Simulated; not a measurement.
This script for a run that restarts from a saved state of Sc₂CO, space group R-3m with the DFT code, driven from Python holds a mistake.

The script, `restart_sc2co.py`:
```python
# -*- coding: utf-8 -*-
import dft as az
import numpy as np


def main():
    vectors = np.array([
        [1.621389, 0.936109, 5.290064],
        [-1.621389, 0.936109, 5.290064],
        [0.0, -1.872219, 5.290064],
    ])
    sc2co = (
        az.Lattice.of(vectors)
        .atom("Sc", (0.246414, 0.246414, 0.246414))
        .atom("Sc", (0.753586, 0.753586, 0.753586))
        .atom("C", (0.5, 0.5, 0.5))
        .atom("O", (0.0, 0.0, 0.0))
    )

    base = (
        sc2co.calculation()
        .kpoints(6, 6, 6)
        .functional("r2SCAN")
        .occupations("fixed")
        .forces()
        .checkpoint(write="sc2co.run")
    )
    with az.exiting_at_sigterm():
        done = base.run(resume=True)
    print("returned:", type(done).__name__)
    print(f"F = {done.report['free_energy_ev']:.5f} eV, {done.report['n_iterations']} iterations")


if __name__ == "__main__":
    main()
```

Running `python restart_sc2co.py` prints:
```text
DeckWarning: basis.ecutwfc = 500 eV, auto-derived from the records' recommended cutoffs: set by Sc (their level for a meta-GGA)
RunWarning: iter 2: σ=0 fill of 16 bands saw a band overlap (occupied 12.3209 eV > unoccupied 12.0707 eV) — on an unconverged iterate often a transient of an unconverged empty band; one that stands at the close is told there (band_overlap_at_count); if the run fails to converge, the spectrum is likely genuinely metallic at σ=0 — use a smearing of finite width or the tetrahedron method (which not every kind of run takes: see the entry of scf.occupations.method in the input reference), with at [...]
RunWarning: the bands overlap at the fill by count (16 filled at each k-point of a channel): the highest filled level, 12.183831 eV at k-index 0, stands 0.0400 eV over the lowest empty one, 12.143783 eV at k-index 12, so that a fill of the lowest levels lies lower and no gap is reported. A metal, or a carrier in a host's bands, wants a smearing of finite width or the tetrahedron method (`scf.occupations.method`). A defect's level that its images broaden is meant whole, and this fill is then the [...]
returned: RunOutcome
F = -5107.36397 eV, 8 iterations
```
(Warnings from the package without file and line, shortened.)

Running `python restart_sc2co.py` prints:
```text
DeckWarning: basis.ecutwfc = 500 eV, auto-derived from the records' recommended cutoffs: set by Sc (their level for a meta-GGA)
returned: CompletedStep
F = -5107.36397 eV, 8 iterations
```
(Warnings from the package without file and line.)

No error stopped it. What is wrong with the input all the same?

The fault: fixed occupations, though the bands overlap at this level of theory. The correction:

```diff
--- before
+++ after
@@ -23,3 +23,3 @@
         .functional("r2SCAN")
-        .occupations("fixed")
+        .occupations("fermi_dirac", width=0.1)
         .forces()
```

After the fix:

```console
$ python restart_sc2co.py
DeckWarning: basis.ecutwfc = 500 eV, auto-derived from the records' recommended cutoffs: set by Sc (their level for a meta-GGA)
returned: RunOutcome
F = -5107.36913 eV, 9 iterations
```
(Warnings from the package without file and line.)

```console
$ python restart_sc2co.py
DeckWarning: basis.ecutwfc = 500 eV, auto-derived from the records' recommended cutoffs: set by Sc (their level for a meta-GGA)
returned: CompletedStep
F = -5107.36913 eV, 9 iterations
```
(Warnings from the package without file and line.)

Reading the output:
- Total energies depend on the potentials; only differences at equal settings carry meaning. A total without «per atom» is that of the cell as typed.
- The run is spin-unpolarised.
- For a metal this k-point mesh is coarse: on a finer one energies can move by several to tens of meV an atom and pressures by half a GPa or more, differences at one mesh by less.
- The structure comes from a database of computed cells and needn't be a stable or known phase.
- It ran for 7.8 s on 1 thread of Arm Neoverse V1, on a shared host, peak memory 0.52 GiB.

(A comment or docstring line of the script was reworded after the run, the code is as it ran; lines on the test bed's own set-up are left out of the output.)
